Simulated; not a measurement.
# Al₂Ru: a line through an energy map

How does the energy of Al₂Ru (I4/mmm, No. 139; 3 atoms in the cell) vary with total spin moment of the cell, held fixed, at volume per atom = 15.38 Å³?

Computed with an electronic-structure code (DFT PBEsol, scalar-relativistic, plane waves, PAW, unless a step's input says otherwise).

1 further run of the same task is left out (set aside as unsound or not needed).

### 1 The structure to begin with

The structure is tetragonal, space group I4/mmm (No. 139). Conventional cell: a = 3.121 Å, b = 3.121 Å, c = 8.422 Å, α = 90.00°, β = 90.00°, γ = 90.00°. Al (site symmetry 4mm) has 5 Ru at 2.58 to 2.87 Å and 5 Al at 2.68 to 2.69 Å as nearest neighbours. Ru (site symmetry 4/mmm) is surrounded by 10 Al at 2.58 to 2.87 Å.

As a file:

```cif
data_structure
_symmetry_space_group_name_H-M 'I4/mmm'
_symmetry_Int_Tables_number 139
_cell_length_a 3.1213
_cell_length_b 3.1213
_cell_length_c 8.4221
_cell_angle_alpha 90.000
_cell_angle_beta 90.000
_cell_angle_gamma 90.000
_cell_volume 82.05
loop_
_atom_site_label
_atom_site_type_symbol
_atom_site_symmetry_multiplicity
_atom_site_Wyckoff_symbol
_atom_site_fract_x
_atom_site_fract_y
_atom_site_fract_z
_atom_site_occupancy
Al1 Al 4 e 0.50000 0.50000 0.15908 1
Ru1 Ru 2 a 0.00000 0.00000 0.00000 1
```

It goes back to an entry of the Materials Project, which need not be the stable form.

This cell was relaxed beforehand with the same method: volume 13.68 Å³/atom, gap on the mesh none (metal).

### 2 Plan of the line

The energy is mapped over volume and a fixed ferromagnetic moment.

The axes are (1) volume per atom: 5 values from 10.26 to 17.09 Å³; (2) total spin moment of the cell, held fixed: 7 values from 0.00 to 1.50 μB.

Nothing else is relaxed (shape and fractional coordinates fixed). Points are written as (first, second).

### 3 The run at (15.38 Å³, 0.00 μB)

File input.yaml:

```yaml
crystal:
  lattice:
    - [-1.6231441793, 1.6231441793, 4.3797020503]
    - [1.6231441793, -1.6231441793, 4.3797020503]
    - [1.6231441793, 1.6231441793, -4.3797020503]
  atoms:
    - { symbol: Al, position: [0.6590805104, 0.6590805104, 0.0] }
    - { symbol: Al, position: [0.3409194896, 0.3409194896, 0.0] }
    - { symbol: Ru, position: [0.0, 0.0, 0.0] }
basis:
  ecutwfc: 420
kpoints:
  mp_grid: { grid: [20, 20, 20] }
hamiltonian:
  xc: pbesol
  pseudopotentials: { kind: paw, paw: { folder: soft_1 } }
scf:
  occupations: { method: gaussian, width: 0.15 }
  lower_state_search: "off"
output:
  forces: true
  stress: true
  eigenvalues: true
```

Started as:

```
$ dft run input.yaml --threads 4 --pin off --max-ram 8192MiB --backend cpu --events-out ev --progress --plain --runs-dir out
```

What it wrote, shortened:

```text
Warning: <dir> the record states the generating functional pbe (its physics header spells it `PBE`), which answers neither for hamiltonian.xc's functional nor for the pbesol family's — results may be inconsistent (PPs are generated against a specific XC)
[...]
Warning: RAYON_NUM_THREADS=4 ignored (pool sized by the plan → 4); use --threads N
[...]
Pseudopotentials: kind: paw
Pseudopotential: Al, paw, valence charge 3, recommended cutoff 420 eV (normal), <dir>
Pseudopotential: Ru, paw, valence charge 16, recommended cutoff 420 eV (normal), <dir>
Functional definition: PBEsol
[...]
Crystal: 3 atoms, lattice volume = 46.155 Å³
Basis set: ecut = 420 eV, 915 PW (Γ), FFT grids on a1+a3, a2+a3, a3, exchange–correlation on 48×48×72 points (8 copies of the dense FFT grid, shifted against one another)
Bands: 15, of which v1, the nominal top of the filled ones, is band 11 counted from 1 (10 counted from 0)
Symmetry: 16 space group operations
Space group: I4/mmm (ITA 139), of the structure as read, at distance tolerance 3.6e-5 Å
k-points: 641 of 8000
[...]
SCF iter   1: F=—  HF=-6869.071475 eV  |F-HF|=—  |Δ(HF+E_count)|=         —  Δρ=1.21e-1  dr2=9.70e0  ethr=3.10e-3  ⟨swp⟩=4.8  Hψ=47645  notcnv=0
[...]
SCF iter   7: F=-6867.324273 eV  HF=-6867.324273 eV  |F-HF|=1.28e-8  |Δ(HF+E_count)|=   4.51e-7  Δρ=7.70e-6  dr2=2.05e-8  ethr=4.55e-10  ⟨swp⟩=3.1  Hψ=37803  notcnv=0
the search or the solves at the SCF's close seem to have found levels that the self-consistency loop had missed (the run counts 2). By its estimate they hold under 1e-12 electrons; where the run keeps them, the occupations were computed again with them
[...]
SCF converged after 7 iterations
Free energy (F): -6867.324273 eV
[...]
E sigma→0 (E₀):  -6867.322095 eV
Entropy (-TS):   -0.004358 eV (-1.453 meV/atom)
Fermi energy:    12.023209 eV
[...]
--- Forces (eV/Å), atoms counted from 1 ---
  atom   1  Al    -0.00000000     0.00000000    -0.33212989
  atom   2  Al     0.00000000    -0.00000000     0.33212989
  atom   3  Ru     0.00000000    -0.00000000     0.00000000
[...]
--- Stress (GPa, compression-positive) ---
      -16.334502       0.000000       0.000000
        0.000000     -16.334502       0.000000
        0.000000      -0.000000     -17.242182
  P = ⅓ Tr σ = -16.6371 GPa (-166.371 kbar)
--- Band table (eV; the first three rows and the last of 641) ---
  k-point 0: bands = ["-60.3316", "-30.3602", "-30.3602", "-30.2716", "1.9245", "7.2815", "8.8214", "10.1378", "10.3214", "10.3214", "11.2082", "14.0986", "16.8665", "17.6935", "17.6935"]
[...]
```

Run time: 11 s. Hardware: 4 threads of Intel Xeon Platinum 8259CL at 2.50GHz (Skylake/Cascade Lake), shared host; peak memory 0.68 GiB.

### 4 The run at (15.38 Å³, 0.25 μB)

Changes to input.yaml since step 3:

```diff
@@ -8,3 +8,3 @@
     - { symbol: Al, position: [0.3409194896, 0.3409194896, 0.0] }
-    - { symbol: Ru, position: [0.0, 0.0, 0.0] }
+    - { symbol: Ru, position: [0.0, 0.0, 0.0], spin: 0.25 }
 basis:
@@ -23 +23,6 @@
   eigenvalues: true
+  populations: true
+magnetization:
+  spin_polarized: true
+  initial_magnetization: 0.25
+  spin_locking: { lock_magnetization: hard }
```

Started as:

```
$ dft run input.yaml --threads 4 --pin off --max-ram 8192MiB --backend cpu --events-out ev --progress --plain --runs-dir out
```

What it wrote, shortened:

```text
[...]
SCF converged after 10 iterations
Stability checked in part: among states of this total moment the steps that led to this state did not find it unstable. No probe was made; neither looks for a lower state of another moment (fixed_total_moment; see scf.lower_state_search)
Magnetization: 0.2500 μB (11.1250 up, 10.8750 down)
Absolute magnetization: 0.2501 μB (∫|ρ↑−ρ↓|, with the PAW one-centre terms)
Spin contamination: 0.0003 ħ² per cell (⟨S²⟩ above its minimum at these occupations)
Per-site moments (μB) at R_I (Å): [(0.023628270548962712, 1.1076910266371096), (0.023628270548962698, 1.1076910266371094), (0.1295387142598236, 1.1076910266371094)]
Free energy (F): -6867.268996 eV
[...]
E sigma→0 (E₀):  -6867.261805 eV
Entropy (-TS):   -0.014383 eV (-4.794 meV/atom)
Fermi energy:    11.913375 (↑ 12.272195, ↓ 11.554555) eV
[...]
--- Forces (eV/Å), atoms counted from 1 ---
  atom   1  Al     0.00000000     0.00000000    -0.43371466
  atom   2  Al    -0.00000000     0.00000000     0.43371466
  atom   3  Ru     0.00000000    -0.00000000    -0.00000000
[...]
--- Stress (GPa, compression-positive) ---
      -15.546864       0.000000       0.000000
        0.000000     -15.546864      -0.000000
        0.000000      -0.000000     -17.739506
  P = ⅓ Tr σ = -16.2777 GPa (-162.777 kbar)
--- Band table (eV; the first three rows and the last of 1282) ---
  k-point 0 ↑: bands = ["-60.2777", "-30.3042", "-30.3042", "-30.2452", "1.8836", "7.2696", "8.8358", "10.1126", "10.3294", "10.3294", "11.2701", "14.0809", "16.8202", "17.6314", "17.6314", "17.6981"]
[...]
--- Löwdin populations: 3 sites ---
  site symbol       q [e]    m [muB]
     0     Al      2.9697     0.0562
     1     Al      2.9697     0.0562
     2     Ru     15.9200     0.1323
  spilling = 0.006390 (of n_electrons = 22.000000)
```

Run time: 30 s. Hardware: 4 threads of Intel Xeon Platinum 8259CL at 2.50GHz (Skylake/Cascade Lake), shared host; peak memory 0.96 GiB.

### 5 The run at (15.38 Å³, 0.50 μB)

Changes to input.yaml since step 4:

```diff
@@ -8,3 +8,3 @@
     - { symbol: Al, position: [0.3409194896, 0.3409194896, 0.0] }
-    - { symbol: Ru, position: [0.0, 0.0, 0.0], spin: 0.25 }
+    - { symbol: Ru, position: [0.0, 0.0, 0.0], spin: 0.5 }
 basis:
@@ -26,3 +26,3 @@
   spin_polarized: true
-  initial_magnetization: 0.25
+  initial_magnetization: 0.5
   spin_locking: { lock_magnetization: hard }
```

Started as:

```
$ dft run input.yaml --threads 4 --pin off --max-ram 8192MiB --backend cpu --events-out ev --progress --plain --runs-dir out
```

What it wrote, shortened:

```text
Warning: <dir> the record states the generating functional pbe (its physics header spells it `PBE`), which answers neither for hamiltonian.xc's functional nor for the pbesol family's — results may be inconsistent (PPs are generated against a specific XC)
[...]
Warning: output.stress: scf.convergence.dr2_threshold = 1e-7 eV (the SCF's general default) is looser than the 3e-10 eV advised for a printed stress (1e-10 eV for each atom of the cell: 3). What an SCF threshold leaves in a stress goes as its square root, and in the free energy as the [...]
Warning: RAYON_NUM_THREADS=4 ignored (pool sized by the plan → 4); use --threads N
[...]
[... 4 set-up lines as earlier in the session ...]
[...]
Crystal: 3 atoms, lattice volume = 46.155 Å³
Basis set: ecut = 420 eV, 915 PW (Γ), FFT grids on a1+a3, a2+a3, a3, exchange–correlation on 48×48×72 points (8 copies of the dense FFT grid, shifted against one another)
[...]
Spin contamination: 0.0009 ħ² per cell (⟨S²⟩ above its minimum at these occupations)
Per-site moments (μB) at R_I (Å): [(0.04204707797586021, 1.1076910266371096), (0.042047077975860145, 1.1076910266371094), (0.28198782638281894, 1.1076910266371094)]
Free energy (F): -6867.159694 eV
[...]
E sigma→0 (E₀):  -6867.150087 eV
Entropy (-TS):   -0.019214 eV (-6.405 meV/atom)
Fermi energy:    11.904329 (↑ 12.406901, ↓ 11.401757) eV
[...]
--- Forces (eV/Å), atoms counted from 1 ---
  atom   1  Al    -0.00000000     0.00000000    -0.50467217
  atom   2  Al     0.00000000     0.00000000     0.50467217
  atom   3  Ru     0.00000000    -0.00000000     0.00000000
[...]
--- Stress (GPa, compression-positive) ---
      -14.566974       0.000000      -0.000000
        0.000000     -14.566974      -0.000000
       -0.000000      -0.000000     -17.856603
  P = ⅓ Tr σ = -15.6635 GPa (-156.635 kbar)
--- Band table (eV; the first three rows and the last of 1282) ---
  k-point 0 ↑: bands = ["-60.2417", "-30.2694", "-30.2694", "-30.2307", "1.8497", "7.2558", "8.8415", "10.0921", "10.3270", "10.3270", "11.3023", "14.0610", "16.7840", "17.5808", "17.5808", "17.6969"]
[...]
--- Löwdin populations: 3 sites ---
  site symbol       q [e]    m [muB]
     0     Al      2.9628     0.0998
     1     Al      2.9628     0.0998
     2     Ru     15.9342     0.2915
  spilling = 0.006371 (of n_electrons = 22.000000)
```

It took 27 s on 4 threads of Intel Xeon Platinum 8259CL at 2.50GHz (Skylake/Cascade Lake), shared host; peak memory 0.96 GiB.

### 6 Grid point (15.38 Å³, 0.75 μB)

Changes to input.yaml since step 5:

```diff
@@ -8,3 +8,3 @@
     - { symbol: Al, position: [0.3409194896, 0.3409194896, 0.0] }
-    - { symbol: Ru, position: [0.0, 0.0, 0.0], spin: 0.5 }
+    - { symbol: Ru, position: [0.0, 0.0, 0.0], spin: 0.75 }
 basis:
@@ -26,3 +26,3 @@
   spin_polarized: true
-  initial_magnetization: 0.5
+  initial_magnetization: 0.75
   spin_locking: { lock_magnetization: hard }
```

Started as:

```
$ dft run input.yaml --threads 4 --pin off --max-ram 8192MiB --backend cpu --events-out ev --progress --plain --runs-dir out
```

What it wrote, shortened:

```text
[...]
SCF converged after 9 iterations
Stability checked in part: among states of this total moment the steps that led to this state did not find it unstable. No probe was made; neither looks for a lower state of another moment (fixed_total_moment; see scf.lower_state_search)
an eigenvalue changed by more than its tolerance at an iteration that met the thresholds in force, so the SCF went on 1 time: the last check found none over its tolerance
Magnetization: 0.7500 μB (11.3750 up, 10.6250 down)
Absolute magnetization: 0.7506 μB (∫|ρ↑−ρ↓|, with the PAW one-centre terms)
Spin contamination: 0.0017 ħ² per cell (⟨S²⟩ above its minimum at these occupations)
Per-site moments (μB) at R_I (Å): [(0.054369273984055444, 1.1076910266371096), (0.05436927398405541, 1.1076910266371094), (0.45972583903256337, 1.1076910266371094)]
Free energy (F): -6867.021451 eV
[...]
Entropy (-TS):   -0.021382 eV (-7.127 meV/atom)
Fermi energy:    11.918059 (↑ 12.517957, ↓ 11.318161) eV
[...]
--- Forces (eV/Å), atoms counted from 1 ---
  atom   1  Al    -0.00000000    -0.00000000    -0.53239138
  atom   2  Al     0.00000000    -0.00000000     0.53239138
  atom   3  Ru     0.00000000    -0.00000000    -0.00000000
[...]
--- Stress (GPa, compression-positive) ---
      -13.461763       0.000000      -0.000000
        0.000000     -13.461763      -0.000000
       -0.000000      -0.000000     -17.530220
  P = ⅓ Tr σ = -14.8179 GPa (-148.179 kbar)
--- Band table (eV; the first three rows and the last of 1282) ---
  k-point 0 ↑: bands = ["-60.2464", "-30.2800", "-30.2800", "-30.2452", "1.8254", "7.2358", "8.8232", "10.0761", "10.3024", "10.3024", "11.2843", "14.0315", "16.7613", "17.5439", "17.5439", "17.6888"]
[...]
--- Löwdin populations: 3 sites ---
  site symbol       q [e]    m [muB]
     0     Al      2.9616     0.1297
     1     Al      2.9616     0.1297
     2     Ru     15.9367     0.4798
  spilling = 0.006364 (of n_electrons = 22.000000)
```

Wall time 30 s (4 threads of Intel Xeon Platinum 8259CL at 2.50GHz (Skylake/Cascade Lake), shared host); peak memory 0.96 GiB.

### 7 Grid point (15.38 Å³, 1.00 μB)

Changes to input.yaml since step 6:

```diff
@@ -8,3 +8,3 @@
     - { symbol: Al, position: [0.3409194896, 0.3409194896, 0.0] }
-    - { symbol: Ru, position: [0.0, 0.0, 0.0], spin: 0.75 }
+    - { symbol: Ru, position: [0.0, 0.0, 0.0], spin: 1.0 }
 basis:
@@ -26,3 +26,3 @@
   spin_polarized: true
-  initial_magnetization: 0.75
+  initial_magnetization: 1.0
   spin_locking: { lock_magnetization: hard }
```

Started as:

```
$ dft run input.yaml --threads 4 --pin off --max-ram 8192MiB --backend cpu --events-out ev --progress --plain --runs-dir out
```

What it wrote, shortened:

```text
[...]
SCF converged after 9 iterations
Stability checked in part: among states of this total moment the steps that led to this state did not find it unstable. No probe was made; neither looks for a lower state of another moment (fixed_total_moment; see scf.lower_state_search)
an eigenvalue changed by more than its tolerance at an iteration that met the thresholds in force, so the SCF went on 1 time: the last check found none over its tolerance
Magnetization: 1.0000 μB (11.5000 up, 10.5000 down)
Absolute magnetization: 1.0006 μB (∫|ρ↑−ρ↓|, with the PAW one-centre terms)
Spin contamination: 0.0028 ħ² per cell (⟨S²⟩ above its minimum at these occupations)
Per-site moments (μB) at R_I (Å): [(0.06486238427779875, 1.1076910266371096), (0.06486238427779877, 1.1076910266371094), (0.6455104844656464, 1.1076910266371094)]
Free energy (F): -6866.859873 eV
[...]
Entropy (-TS):   -0.023391 eV (-7.797 meV/atom)
Fermi energy:    11.969878 (↑ 12.666485, ↓ 11.273270) eV
[...]
--- Forces (eV/Å), atoms counted from 1 ---
  atom   1  Al    -0.00000000    -0.00000000    -0.54216461
  atom   2  Al     0.00000000    -0.00000000     0.54216461
  atom   3  Ru     0.00000000    -0.00000000     0.00000000
[...]
--- Stress (GPa, compression-positive) ---
      -12.190512       0.000000      -0.000000
        0.000000     -12.190512       0.000000
       -0.000000      -0.000000     -16.927942
  P = ⅓ Tr σ = -13.7697 GPa (-137.697 kbar)
--- Band table (eV; the first three rows and the last of 1282) ---
  k-point 0 ↑: bands = ["-60.2808", "-30.3145", "-30.3145", "-30.2978", "1.8054", "7.2118", "8.7934", "10.0599", "10.2533", "10.2533", "11.2496", "13.9898", "16.7448", "17.5103", "17.5103", "17.6785"]
[...]
--- Löwdin populations: 3 sites ---
  site symbol       q [e]    m [muB]
     0     Al      2.9660     0.1549
     1     Al      2.9660     0.1549
     2     Ru     15.9282     0.6778
  spilling = 0.006354 (of n_electrons = 22.000000)
```

Wall time 28 s (4 threads of Intel Xeon Platinum 8259CL at 2.50GHz (Skylake/Cascade Lake), shared host); peak memory 0.94 GiB.

### 8 The run at (15.38 Å³, 1.25 μB)

Changes to input.yaml since step 7:

```diff
@@ -8,3 +8,3 @@
     - { symbol: Al, position: [0.3409194896, 0.3409194896, 0.0] }
-    - { symbol: Ru, position: [0.0, 0.0, 0.0], spin: 1.0 }
+    - { symbol: Ru, position: [0.0, 0.0, 0.0], spin: 1.25 }
 basis:
@@ -26,3 +26,3 @@
   spin_polarized: true
-  initial_magnetization: 1.0
+  initial_magnetization: 1.25
   spin_locking: { lock_magnetization: hard }
```

Started as:

```
$ dft run input.yaml --threads 4 --pin off --max-ram 8192MiB --backend cpu --events-out ev --progress --plain --runs-dir out
```

What it wrote, shortened:

```text
[...]
SCF converged after 9 iterations
Stability checked in part: among states of this total moment the steps that led to this state did not find it unstable. No probe was made; neither looks for a lower state of another moment (fixed_total_moment; see scf.lower_state_search)
an eigenvalue changed by more than its tolerance at an iteration that met the thresholds in force, so the SCF went on 1 time: the last check found none over its tolerance
Magnetization: 1.2500 μB (11.6250 up, 10.3750 down)
Absolute magnetization: 1.2502 μB (∫|ρ↑−ρ↓|, with the PAW one-centre terms)
Spin contamination: 0.0037 ħ² per cell (⟨S²⟩ above its minimum at these occupations)
Per-site moments (μB) at R_I (Å): [(0.07777087362863364, 1.1076910266371096), (0.07777087362863372, 1.1076910266371094), (0.8236170685900729, 1.1076910266371094)]
Free energy (F): -6866.670593 eV
[...]
Entropy (-TS):   -0.026544 eV (-8.848 meV/atom)
Fermi energy:    12.068783 (↑ 12.891057, ↓ 11.246509) eV
[...]
--- Forces (eV/Å), atoms counted from 1 ---
  atom   1  Al    -0.00000000    -0.00000000    -0.53547406
  atom   2  Al     0.00000000     0.00000000     0.53547406
  atom   3  Ru     0.00000000    -0.00000000     0.00000000
[...]
--- Stress (GPa, compression-positive) ---
      -10.794484       0.000000      -0.000000
        0.000000     -10.794484       0.000000
       -0.000000      -0.000000     -16.039891
  P = ⅓ Tr σ = -12.5430 GPa (-125.430 kbar)
--- Band table (eV; the first three rows and the last of 1282) ---
  k-point 0 ↑: bands = ["-60.3426", "-30.3840", "-30.3711", "-30.3711", "1.7862", "7.1826", "8.7528", "10.0409", "10.1819", "10.1819", "11.1998", "13.9365", "16.7305", "17.4763", "17.4763", "17.6641"]
[...]
--- Löwdin populations: 3 sites ---
  site symbol       q [e]    m [muB]
     0     Al      2.9760     0.1846
     1     Al      2.9760     0.1846
     2     Ru     15.9085     0.8664
  spilling = 0.006343 (of n_electrons = 22.000000)
```

Wall time 31 s (4 threads of Intel Xeon Platinum 8259CL at 2.50GHz (Skylake/Cascade Lake), shared host); peak memory 0.97 GiB.

### 9 The run at (15.38 Å³, 1.50 μB)

Changes to input.yaml since step 8:

```diff
@@ -8,3 +8,3 @@
     - { symbol: Al, position: [0.3409194896, 0.3409194896, 0.0] }
-    - { symbol: Ru, position: [0.0, 0.0, 0.0], spin: 1.25 }
+    - { symbol: Ru, position: [0.0, 0.0, 0.0], spin: 1.5 }
 basis:
@@ -26,3 +26,3 @@
   spin_polarized: true
-  initial_magnetization: 1.25
+  initial_magnetization: 1.5
   spin_locking: { lock_magnetization: hard }
```

Started as:

```
$ dft run input.yaml --threads 4 --pin off --max-ram 8192MiB --backend cpu --events-out ev --progress --plain --runs-dir out
```

What it wrote, shortened:

```text
Warning: <dir> the record states the generating functional pbe (its physics header spells it `PBE`), which answers neither for hamiltonian.xc's functional nor for the pbesol family's — results may be inconsistent (PPs are generated against a specific XC)
[...]
Warning: output.stress: scf.convergence.dr2_threshold = 1e-7 eV (the SCF's general default) is looser than the 3e-10 eV advised for a printed stress (1e-10 eV for each atom of the cell: 3). What an SCF threshold leaves in a stress goes as its square root, and in the free energy as the [...]
Warning: RAYON_NUM_THREADS=4 ignored (pool sized by the plan → 4); use --threads N
[...]
[... 4 set-up lines as earlier in the session ...]
[...]
Crystal: 3 atoms, lattice volume = 46.155 Å³
Basis set: ecut = 420 eV, 915 PW (Γ), FFT grids on a1+a3, a2+a3, a3, exchange–correlation on 48×48×72 points (8 copies of the dense FFT grid, shifted against one another)
[...]
Spin contamination: 0.0045 ħ² per cell (⟨S²⟩ above its minimum at these occupations)
Per-site moments (μB) at R_I (Å): [(0.09497114979917211, 1.1076910266371096), (0.09497114979917219, 1.1076910266371094), (0.9898565769844522, 1.1076910266371094)]
Free energy (F): -6866.446036 eV
[...]
E sigma→0 (E₀):  -6866.432038 eV
Entropy (-TS):   -0.027996 eV (-9.332 meV/atom)
Fermi energy:    12.198976 (↑ 13.175930, ↓ 11.222022) eV
[...]
--- Forces (eV/Å), atoms counted from 1 ---
  atom   1  Al    -0.00000000    -0.00000000    -0.51657034
  atom   2  Al     0.00000000     0.00000000     0.51657034
  atom   3  Ru     0.00000000    -0.00000000    -0.00000000
[...]
--- Stress (GPa, compression-positive) ---
       -9.254524       0.000000      -0.000000
        0.000000      -9.254524       0.000000
       -0.000000      -0.000000     -14.745079
  P = ⅓ Tr σ = -11.0847 GPa (-110.847 kbar)
--- Band table (eV; the first three rows and the last of 1282) ---
  k-point 0 ↑: bands = ["-60.4206", "-30.4855", "-30.4429", "-30.4429", "1.7665", "7.1487", "8.7038", "10.0195", "10.0991", "10.0991", "11.1364", "13.8770", "16.7179", "17.4419", "17.4419", "17.6451"]
[...]
--- Löwdin populations: 3 sites ---
  site symbol       q [e]    m [muB]
     0     Al      2.9888     0.2212
     1     Al      2.9888     0.2212
     2     Ru     15.8830     1.0408
  spilling = 0.006334 (of n_electrons = 22.000000)
```

Run time: 31 s. Hardware: 4 threads of Intel Xeon Platinum 8259CL at 2.50GHz (Skylake/Cascade Lake), shared host; peak memory 0.94 GiB.

### 10 What came out

| total spin moment of the cell, held fixed (μB) | step | energy (meV/atom) | pressure (GPa) | absolute magnetic moment (μB per cell) | largest force on an atom (eV/Å) |
| --- | --- | --- | --- | --- | --- |
| 0.00 | 3 | 0 | −16.64 | 0.00 | 0.33 |
| 0.25 | 4 | 18 | −16.28 | 0.25 | 0.43 |
| 0.50 | 5 | 55 | −15.66 | 0.50 | 0.51 |
| 0.75 | 6 | 101 | −14.82 | 0.75 | 0.53 |
| 1.00 | 7 | 155 | −13.77 | 1.00 | 0.54 |
| 1.25 | 8 | 218 | −12.54 | 1.25 | 0.54 |
| 1.50 | 9 | 293 | −11.09 | 1.50 | 0.52 |

Energies count from the lowest point of the line.

What this shows: The highest point computed, at 1.50 μB, lies 293 meV/atom above the lowest. This is one cut through a surface in two coordinates; the map's lowest point lies off it.
